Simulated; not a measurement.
**CoF3H6O3− (quartet): a few dozen steps of dynamics**

What does CoF3H6O3− (quartet) do in its first 20 fs at constant energy, with the temperature set to 700 K?

Computed with an electronic-structure code, Gaussian basis. Level: revPBE/6-31G* with D4 dispersion.

### Step 1. The relaxed structure

The structure was relaxed beforehand with r2SCAN-D4/def2-SVPD.

13 atoms, charge -1, spin multiplicity 4.

Atoms are counted from 1 here; the program's logs count them from 0.

Bond lengths: Co1–F2 1.912 Å, Co1–F3 1.902 Å, Co1–F4 1.907 Å, Co1–O8 2.256 Å, O5–H6 0.975 Å, O5–H7 0.975 Å, O8–H9 0.972 Å, O8–H10 0.981 Å, O11–H12 0.976 Å, O11–H13 0.978 Å. Angles: F2–Co1–F3 121.8°, F2–Co1–F4 119.9°, F2–Co1–O8 77.2°, F3–Co1–F4 117.7°, F3–Co1–O8 117.2°, F4–Co1–O8 83.5°, H6–O5–H7 102.1°, Co1–O8–H9 83.2°, Co1–O8–H10 77.3°, H9–O8–H10 105.5°, H12–O11–H13 105.0°.

### Step 2. The run

in.yaml

```yaml
crystal:
  periodic: [false, false, false]
  atoms:
    - {symbol: Co, position_ang: [0.407620, 0.072296, -0.058796]}
    - {symbol: F, position_ang: [-0.557077, 0.637569, 1.492144]}
    - {symbol: F, position_ang: [-0.474167, -0.664099, -1.574460]}
    - {symbol: F, position_ang: [2.313026, 0.000286, -0.020197]}
    - {symbol: O, position_ang: [-2.802966, -0.117116, -0.061799]}
    - {symbol: H, position_ang: [-2.208266, 0.167411, 0.655937]}
    - {symbol: H, position_ang: [-2.172324, -0.385797, -0.754562]}
    - {symbol: O, position_ang: [0.746842, 2.302514, -0.043688]}
    - {symbol: H, position_ang: [1.663985, 2.044949, 0.149954]}
    - {symbol: H, position_ang: [0.251524, 2.154801, 0.790494]}
    - {symbol: O, position_ang: [0.800152, -2.234341, 0.139761]}
    - {symbol: H, position_ang: [1.686312, -1.849560, 0.004512]}
    - {symbol: H, position_ang: [0.345337, -2.128913, -0.719321]}
basis:
  gaussian: {orbitals: "6-31G*"}
total_charge: -1
magnetization: {spin_polarized: true, initial_magnetization: 3}
hamiltonian: {xc: {name: revPBE}, dispersion: d4}
md: {timestep: 1 fs, n_steps: 20, ensemble: nve, temperature: 700, initial_velocities: maxwell_boltzmann, seed: 631}
scf: {omitted_lower_state_checks: [starts]}
```

On the command line:

```
> dft run in.yaml --threads 4 --pin off --events-out ev --progress --plain --max-ram 8704MiB
```

Output:

```text
Functional definition: revPBE
  name "revPBE"
  cite "Zhang & Yang, Phys. Rev. Lett. 80, 890 (1998) doi:10.1103/PhysRevLett.80.890"
  cite "Perdew, Burke & Ernzerhof, Phys. Rev. Lett. 77, 3865 (1996) doi:10.1103/PhysRevLett.77.3865"
  parameter kappa = 1.245
  parameter beta = 0.06672455060314922
  exchange = pbe_x(kappa = kappa, mu = beta*pi^2/3)
  correlation = pbe_c(beta = beta)
these checks for a lower state are left out or cut short: starts
1453 factors; their error is unknown
mean field evaluation 1: about -51999.9424 eV, gradient 5.2e1 eV
mean field evaluation 2: about -51857.9983 eV, gradient 1.9e2 eV
mean field evaluation 4: about -52005.8243 eV, gradient 3.0e1 eV
mean field evaluation 8: about -52008.8413 eV, gradient 5.2e-1 eV
mean field evaluation 16: about -52008.7748 eV, gradient 3.7e-2 eV
mean field evaluation 32: about -52008.7748 eV, gradient 4.0e-4 eV
mean field -52008.77482181 eV, -1911.2872218879 hartree, gradient 3.1e-7 eV, S^2 3.753932; 0 other end points of the search recorded, 0 dependent functions left out
the calculation of the forces begins
reference -52008.77490412 eV, -1911.2872249125 hartree; 44, 41 occupied and 94, 97 virtual orbitals, 1453 factors
md step     0: t =     0.00 fs  T =   700.0 K  F+E_penalty+E_count = -52009.45222236 eV  E_kin = 0.995302 eV  conserved = -52008.45692036 eV  (126 SCF iters)
these checks for a lower state are left out or cut short: starts, cluster_reference, orbital_swaps, neighbouring_geometries, increment
1453 factors; their error is unknown
mean field -52008.64472950 eV, -1911.2824410835 hartree, gradient 4.0e-6 eV, S^2 3.753998; 0 other end points of the search recorded, 0 dependent functions left out
the calculation of the forces begins
reference -52008.64481184 eV, -1911.2824441093 hartree; 44, 41 occupied and 94, 97 virtual orbitals, 1453 factors
md step     1: t =     1.00 fs  T =   622.7 K  F+E_penalty+E_count = -52009.32393268 eV  E_kin = 0.885321 eV  conserved = -52008.43861149 eV  (72 SCF iters, 9 dispersion substeps)
these checks for a lower state are left out or cut short: starts, cluster_reference, orbital_swaps, neighbouring_geometries, increment
1453 factors; their error is unknown
mean field evaluation 64: about -52008.4513 eV, gradient 3.3e-2 eV
mean field -52008.37523942 eV, -1911.2725375060 hartree, gradient 5.1e-6 eV, S^2 3.754084; 0 other end points of the search recorded, 0 dependent functions left out
the calculation of the forces begins
reference -52008.37532181 eV, -1911.2725405335 hartree; 44, 41 occupied and 94, 97 virtual orbitals, 1453 factors
md step     2: t =     2.00 fs  T =   447.3 K  F+E_penalty+E_count = -52009.05666302 eV  E_kin = 0.636008 eV  conserved = -52008.42065485 eV  (71 SCF iters, 9 dispersion substeps)
these checks for a lower state are left out or cut short: starts, cluster_reference, orbital_swaps, neighbouring_geometries, increment
1453 factors; their error is unknown
mean field -52008.23256484 eV, -1911.2672943115 hartree, gradient 7.2e-6 eV, S^2 3.754156; 0 other end points of the search recorded, 0 dependent functions left out
the calculation of the forces begins
reference -52008.23264726 eV, -1911.2672973407 hartree; 44, 41 occupied and 94, 97 virtual orbitals, 1453 factors
md step     3: t =     3.00 fs  T =   350.1 K  F+E_penalty+E_count = -52008.91604682 eV  E_kin = 0.497855 eV  conserved = -52008.41819152 eV  (71 SCF iters, 9 dispersion substeps)
these checks for a lower state are left out or cut short: starts, cluster_reference, orbital_swaps, neighbouring_geometries, increment
1453 factors; their error is unknown
mean field evaluation 96: about -52008.2691 eV, gradient 4.1e-6 eV
mean field -52008.26905923 eV, -1911.2686354556 hartree, gradient 4.1e-6 eV, S^2 3.754175; 0 other end points of the search recorded, 0 dependent functions left out
the calculation of the forces begins
reference -52008.26914168 eV, -1911.2686384858 hartree; 44, 41 occupied and 94, 97 virtual orbitals, 1453 factors
md step     4: t =     4.00 fs  T =   373.6 K  F+E_penalty+E_count = -52008.95370802 eV  E_kin = 0.531142 eV  conserved = -52008.42256612 eV  (72 SCF iters, 9 dispersion substeps)
these checks for a lower state are left out or cut short: starts, cluster_reference, orbital_swaps, neighbouring_geometries, increment
1453 factors; their error is unknown
mean field -52008.41010169 eV, -1911.2738186705 hartree, gradient 2.6e-6 eV, S^2 3.754131; 0 other end points of the search recorded, 0 dependent functions left out
the calculation of the forces begins
reference -52008.41018415 eV, -1911.2738217009 hartree; 44, 41 occupied and 94, 97 virtual orbitals, 1453 factors
md step     5: t =     5.00 fs  T =   465.5 K  F+E_penalty+E_count = -52009.09503982 eV  E_kin = 0.661881 eV  conserved = -52008.43315910 eV  (70 SCF iters, 9 dispersion substeps)
these checks for a lower state are left out or cut short: starts, cluster_reference, orbital_swaps, neighbouring_geometries, increment
1453 factors; their error is unknown
mean field -52008.48916411 eV, -1911.2767241609 hartree, gradient 3.1e-6 eV, S^2 3.754048; 0 other end points of the search recorded, 0 dependent functions left out
the calculation of the forces begins
reference -52008.48924655 eV, -1911.2767271905 hartree; 44, 41 occupied and 94, 97 virtual orbitals, 1453 factors
md step     6: t =     6.00 fs  T =   511.6 K  F+E_penalty+E_count = -52009.17383533 eV  E_kin = 0.727462 eV  conserved = -52008.44637316 eV  (74 SCF iters, 9 dispersion substeps)
these checks for a lower state are left out or cut short: starts, cluster_reference, orbital_swaps, neighbouring_geometries, increment
1453 factors; their error is unknown
mean field evaluation 128: about -52008.3556 eV, gradient 1.8e-5 eV
mean field -52008.35562641 eV, -1911.2718167408 hartree, gradient 6.7e-6 eV, S^2 3.753953; 0 other end points of the search recorded, 0 dependent functions left out
the calculation of the forces begins
reference -52008.35570879 eV, -1911.2718197686 hartree; 44, 41 occupied and 94, 97 virtual orbitals, 1453 factors
md step     7: t =     7.00 fs  T =   427.6 K  F+E_penalty+E_count = -52009.03988591 eV  E_kin = 0.608047 eV  conserved = -52008.43183850 eV  (72 SCF iters, 9 dispersion substeps)
these checks for a lower state are left out or cut short: starts, cluster_reference, orbital_swaps, neighbouring_geometries, increment
1453 factors; their error is unknown
mean field -52008.26632960 eV, -1911.2685351437 hartree, gradient 7.6e-6 eV, S^2 3.753861; 0 other end points of the search recorded, 0 dependent functions left out
the calculation of the forces begins
reference -52008.26641192 eV, -1911.2685381689 hartree; 44, 41 occupied and 94, 97 virtual orbitals, 1453 factors
md step     8: t =     8.00 fs  T =   383.1 K  F+E_penalty+E_count = -52008.95072921 eV  E_kin = 0.544669 eV  conserved = -52008.40606010 eV  (71 SCF iters, 9 dispersion substeps)
these checks for a lower state are left out or cut short: starts, cluster_reference, orbital_swaps, neighbouring_geometries, increment
1453 factors; their error is unknown
mean field -52008.52551651 eV, -1911.2780600870 hartree, gradient 5.4e-6 eV, S^2 3.753783; 0 other end points of the search recorded, 0 dependent functions left out
the calculation of the forces begins
reference -52008.52559876 eV, -1911.2780631095 hartree; 44, 41 occupied and 94, 97 virtual orbitals, 1453 factors
md step     9: t =     9.00 fs  T =   541.0 K  F+E_penalty+E_count = -52009.21112131 eV  E_kin = 0.769242 eV  conserved = -52008.44187930 eV  (74 SCF iters, 9 dispersion substeps)
these checks for a lower state are left out or cut short: starts, cluster_reference, orbital_swaps, neighbouring_geometries, increment
1453 factors; their error is unknown
mean field evaluation 160: about -52008.6836 eV, gradient 1.2e-5 eV
mean field -52008.68355599 eV, -1911.2838679306 hartree, gradient 3.1e-6 eV, S^2 3.753728; 0 other end points of the search recorded, 0 dependent functions left out
the calculation of the forces begins
reference -52008.68363816 eV, -1911.2838709505 hartree; 44, 41 occupied and 94, 97 virtual orbitals, 1453 factors
md step    10: t =    10.00 fs  T =   644.6 K  F+E_penalty+E_count = -52009.37127063 eV  E_kin = 0.916507 eV  conserved = -52008.45476375 eV  (76 SCF iters, 9 dispersion substeps)
these checks for a lower state are left out or cut short: starts, cluster_reference, orbital_swaps, neighbouring_geometries, increment
1453 factors; their error is unknown
mean field -52008.50280385 eV, -1911.2772254123 hartree, gradient 6.4e-6 eV, S^2 3.753699; 0 other end points of the search recorded, 0 dependent functions left out
the calculation of the forces begins
reference -52008.50288596 eV, -1911.2772284296 hartree; 44, 41 occupied and 94, 97 virtual orbitals, 1453 factors
md step    11: t =    11.00 fs  T =   533.1 K  F+E_penalty+E_count = -52009.19289077 eV  E_kin = 0.758042 eV  conserved = -52008.43484841 eV  (71 SCF iters, 9 dispersion substeps)
these checks for a lower state are left out or cut short: starts, cluster_reference, orbital_swaps, neighbouring_geometries, increment
1453 factors; their error is unknown
mean field evaluation 192: about -52008.2350 eV, gradient 6.9e-6 eV
mean field -52008.23496536 eV, -1911.2673825290 hartree, gradient 6.9e-6 eV, S^2 3.753693; 0 other end points of the search recorded, 0 dependent functions left out
the calculation of the forces begins
reference -52008.23504740 eV, -1911.2673855439 hartree; 44, 41 occupied and 94, 97 virtual orbitals, 1453 factors
md step    12: t =    12.00 fs  T =   357.4 K  F+E_penalty+E_count = -52008.92714949 eV  E_kin = 0.508110 eV  conserved = -52008.41903967 eV  (58 SCF iters, 9 dispersion substeps)
these checks for a lower state are left out or cut short: starts, cluster_reference, orbital_swaps, neighbouring_geometries, increment
1453 factors; their error is unknown
mean field -52008.11824777 eV, -1911.2630932369 hartree, gradient 7.1e-6 eV, S^2 3.753697; 0 other end points of the search recorded, 0 dependent functions left out
the calculation of the forces begins
reference -52008.11832975 eV, -1911.2630962496 hartree; 44, 41 occupied and 94, 97 virtual orbitals, 1453 factors
md step    13: t =    13.00 fs  T =   277.3 K  F+E_penalty+E_count = -52008.81164647 eV  E_kin = 0.394349 eV  conserved = -52008.41729734 eV  (60 SCF iters, 9 dispersion substeps)
these checks for a lower state are left out or cut short: starts, cluster_reference, orbital_swaps, neighbouring_geometries, increment
1453 factors; their error is unknown
mean field -52008.18949990 eV, -1911.2657117042 hartree, gradient 5.9e-6 eV, S^2 3.753696; 0 other end points of the search recorded, 0 dependent functions left out
the calculation of the forces begins
reference -52008.18958183 eV, -1911.2657147151 hartree; 44, 41 occupied and 94, 97 virtual orbitals, 1453 factors
md step    14: t =    14.00 fs  T =   323.2 K  F+E_penalty+E_count = -52008.88288754 eV  E_kin = 0.459526 eV  conserved = -52008.42336135 eV  (77 SCF iters, 9 dispersion substeps)
these checks for a lower state are left out or cut short: starts, cluster_reference, orbital_swaps, neighbouring_geometries, increment
1453 factors; their error is unknown
mean field -52008.34961933 eV, -1911.2715959850 hartree, gradient 1.0e-5 eV, S^2 3.753687; 0 other end points of the search recorded, 0 dependent functions left out
the calculation of the forces begins
reference -52008.34970123 eV, -1911.2715989945 hartree; 44, 41 occupied and 94, 97 virtual orbitals, 1453 factors
md step    15: t =    15.00 fs  T =   426.0 K  F+E_penalty+E_count = -52009.04222420 eV  E_kin = 0.605760 eV  conserved = -52008.43646448 eV  (55 SCF iters, 9 dispersion substeps)
these checks for a lower state are left out or cut short: starts, cluster_reference, orbital_swaps, neighbouring_geometries, increment
1453 factors; their error is unknown
mean field evaluation 224: about -52008.4076 eV, gradient 3.6e0 eV
mean field -52008.40373928 eV, -1911.2735848564 hartree, gradient 7.5e-6 eV, S^2 3.753684; 0 other end points of the search recorded, 0 dependent functions left out
the calculation of the forces begins
reference -52008.40382115 eV, -1911.2735878651 hartree; 44, 41 occupied and 94, 97 virtual orbitals, 1453 factors
md step    16: t =    16.00 fs  T =   455.1 K  F+E_penalty+E_count = -52009.09528938 eV  E_kin = 0.647138 eV  conserved = -52008.44815115 eV  (58 SCF iters, 9 dispersion substeps)
these checks for a lower state are left out or cut short: starts, cluster_reference, orbital_swaps, neighbouring_geometries, increment
1453 factors; their error is unknown
mean field -52008.24684568 eV, -1911.2678191228 hartree, gradient 6.9e-6 eV, S^2 3.753696; 0 other end points of the search recorded, 0 dependent functions left out
the calculation of the forces begins
reference -52008.24692754 eV, -1911.2678221312 hartree; 44, 41 occupied and 94, 97 virtual orbitals, 1453 factors
md step    17: t =    17.00 fs  T =   361.4 K  F+E_penalty+E_count = -52008.93763180 eV  E_kin = 0.513831 eV  conserved = -52008.42380065 eV  (58 SCF iters, 9 dispersion substeps)
these checks for a lower state are left out or cut short: starts, cluster_reference, orbital_swaps, neighbouring_geometries, increment
1453 factors; their error is unknown
mean field evaluation 256: about -52008.2452 eV, gradient 8.3e-6 eV
mean field -52008.24517679 eV, -1911.2677577922 hartree, gradient 8.3e-6 eV, S^2 3.753717; 0 other end points of the search recorded, 0 dependent functions left out
the calculation of the forces begins
reference -52008.24525865 eV, -1911.2677608007 hartree; 44, 41 occupied and 94, 97 virtual orbitals, 1453 factors
md step    18: t =    18.00 fs  T =   367.5 K  F+E_penalty+E_count = -52008.93611568 eV  E_kin = 0.522509 eV  conserved = -52008.41360714 eV  (56 SCF iters, 9 dispersion substeps)
these checks for a lower state are left out or cut short: starts, cluster_reference, orbital_swaps, neighbouring_geometries, increment
1453 factors; their error is unknown
mean field -52008.51292707 eV, -1911.2775974338 hartree, gradient 7.9e-6 eV, S^2 3.753735; 0 other end points of the search recorded, 0 dependent functions left out
the calculation of the forces begins
reference -52008.51300894 eV, -1911.2776004422 hartree; 44, 41 occupied and 94, 97 virtual orbitals, 1453 factors
md step    19: t =    19.00 fs  T =   531.5 K  F+E_penalty+E_count = -52009.20507377 eV  E_kin = 0.755758 eV  conserved = -52008.44931580 eV  (57 SCF iters, 9 dispersion substeps)
these checks for a lower state are left out or cut short: starts, cluster_reference, orbital_swaps, neighbouring_geometries, increment
1453 factors; their error is unknown
mean field -52008.57527945 eV, -1911.2798888415 hartree, gradient 5.3e-6 eV, S^2 3.753746; 0 other end points of the search recorded, 0 dependent functions left out
the calculation of the forces begins
reference -52008.57536131 eV, -1911.2798918495 hartree; 44, 41 occupied and 94, 97 virtual orbitals, 1453 factors
these checks for a lower state are left out or cut short: starts
1453 factors; their error is unknown
mean field -52008.57527945 eV, -1911.2798888415 hartree, gradient 5.3e-6 eV, S^2 3.753746; 0 other end points of the search recorded, 0 dependent functions left out
the calculation of the forces begins
reference -52008.57536131 eV, -1911.2798918495 hartree; 44, 41 occupied and 94, 97 virtual orbitals, 1453 factors
md step    20: t =    20.00 fs  T =   577.3 K  F+E_penalty+E_count = -52009.26936216 eV  E_kin = 0.820852 eV  conserved = -52008.44850985 eV  (29 SCF iters, 9 dispersion substeps)
Total energy: -52009.26944401 eV, -1911.3053989184 hartree
Atom 0 at     0.441169     0.095082    -0.110227 Å, force    -0.097535    -0.066309     0.028953 eV/Å
Atom 1 at    -0.501183     0.679920     1.468912 Å, force    -0.128879    -0.108947    -0.006801 eV/Å
Atom 2 at    -0.574734    -0.717805    -1.478431 Å, force     0.428869    -0.024978    -0.389571 eV/Å
Atom 3 at     2.320163     0.077642     0.031918 Å, force    -0.244474    -0.174013    -0.074262 eV/Å
Atom 4 at    -2.712344    -0.191783    -0.109169 Å, force    -1.013479     0.798772     2.202019 eV/Å
Atom 5 at    -2.054904     0.164326     0.568479 Å, force    -0.558285    -0.410601    -0.766445 eV/Å
Atom 6 at    -2.174550    -0.345958    -0.877276 Å, force     1.210692    -0.317820    -1.067366 eV/Å
Atom 7 at     0.731048     2.353465     0.050013 Å, force     0.507147    -0.112414     0.098731 eV/Å
Atom 8 at     1.612533     1.987697     0.347449 Å, force    -0.381735     0.255956    -0.280719 eV/Å
Atom 9 at     0.108209     1.989674     0.757325 Å, force     0.018954     0.299378     0.229939 eV/Å
Atom 10 at     0.680624    -2.362823     0.129115 Å, force     1.239825    -0.361970     1.215081 eV/Å
Atom 11 at     1.506849    -1.825794    -0.041377 Å, force    -0.644211    -0.290112    -0.166668 eV/Å
Atom 12 at     0.023937    -2.127533    -0.541352 Å, force    -0.336890     0.513059    -1.022893 eV/Å
Dipole moment:     0.534471     0.185490    -0.082696 e Å
Checks for a lower state left out: starts
```

It took 100 s on 4 threads of Intel Xeon Platinum 8488C, shared host.

### Step 3. The trajectory

Step by step, with energies from the first frame:

```tsv
time (fs)	T (K)	potential (meV)	conserved (meV)	O5–H6 (Å)
0.0	700	0.0	0.00	0.975
1.0	623	128.3	18.31	1.042
2.0	447	395.6	36.26	1.091
3.0	350	536.2	38.73	1.109
4.0	374	498.5	34.35	1.095
5.0	466	357.2	23.76	1.051
6.0	512	278.4	10.55	0.987
7.0	428	412.3	25.08	0.924
8.0	383	501.5	50.86	0.898
9.0	541	241.1	15.04	0.928
10.0	645	81.0	2.16	0.991
11.0	533	259.3	22.07	1.053
12.0	357	525.1	37.88	1.094
13.0	277	640.6	39.62	1.105
14.0	323	569.3	33.56	1.082
15.0	426	410.0	20.46	1.030
16.0	455	356.9	8.77	0.961
17.0	361	514.6	33.12	0.904
18.0	367	516.1	43.31	0.895
19.0	532	247.1	7.60	0.941
20.0	577	182.9	8.41	1.009
```

Positions (Å) and forces (eV/Å) at 20.0 fs:

```xyz
13

Co    0.441    0.095   -0.110   -0.098   -0.066    0.029
F    -0.501    0.680    1.469   -0.129   -0.109   -0.007
F    -0.575   -0.718   -1.478    0.429   -0.025   -0.390
F     2.320    0.078    0.032   -0.244   -0.174   -0.074
O    -2.712   -0.192   -0.109   -1.013    0.799    2.202
H    -2.055    0.164    0.568   -0.558   -0.411   -0.766
H    -2.175   -0.346   -0.877    1.211   -0.318   -1.067
O     0.731    2.353    0.050    0.507   -0.112    0.099
H     1.613    1.988    0.347   -0.382    0.256   -0.281
H     0.108    1.990    0.757    0.019    0.299    0.230
O     0.681   -2.363    0.129    1.240   -0.362    1.215
H     1.507   -1.826   -0.041   -0.644   -0.290   -0.167
H     0.024   -2.128   -0.541   -0.337    0.513   -1.023
```

### Step 4. Outcome

| quantity | value |
| --- | --- |
| length | 20 steps of 1.0 fs |
| temperature, first and last frame | 700, 577 K |
| temperature, second half | mean 441 K, from 277 to 645 K |
| swing of the potential | 641 meV |
| largest change of the conserved energy | 50.86 meV |
| range of O5–H6 | 0.895 to 1.109 Å |

What this shows: The temperature starts at 700 K and ranges from 277 to 700 K; in so small a system it swings widely. The conserved energy moves by 50.86 meV, 7.9 % of the potential's swing. O5–H6 swings most, by 0.21 Å; no bond breaks. A run of 20 fs gives no averages.
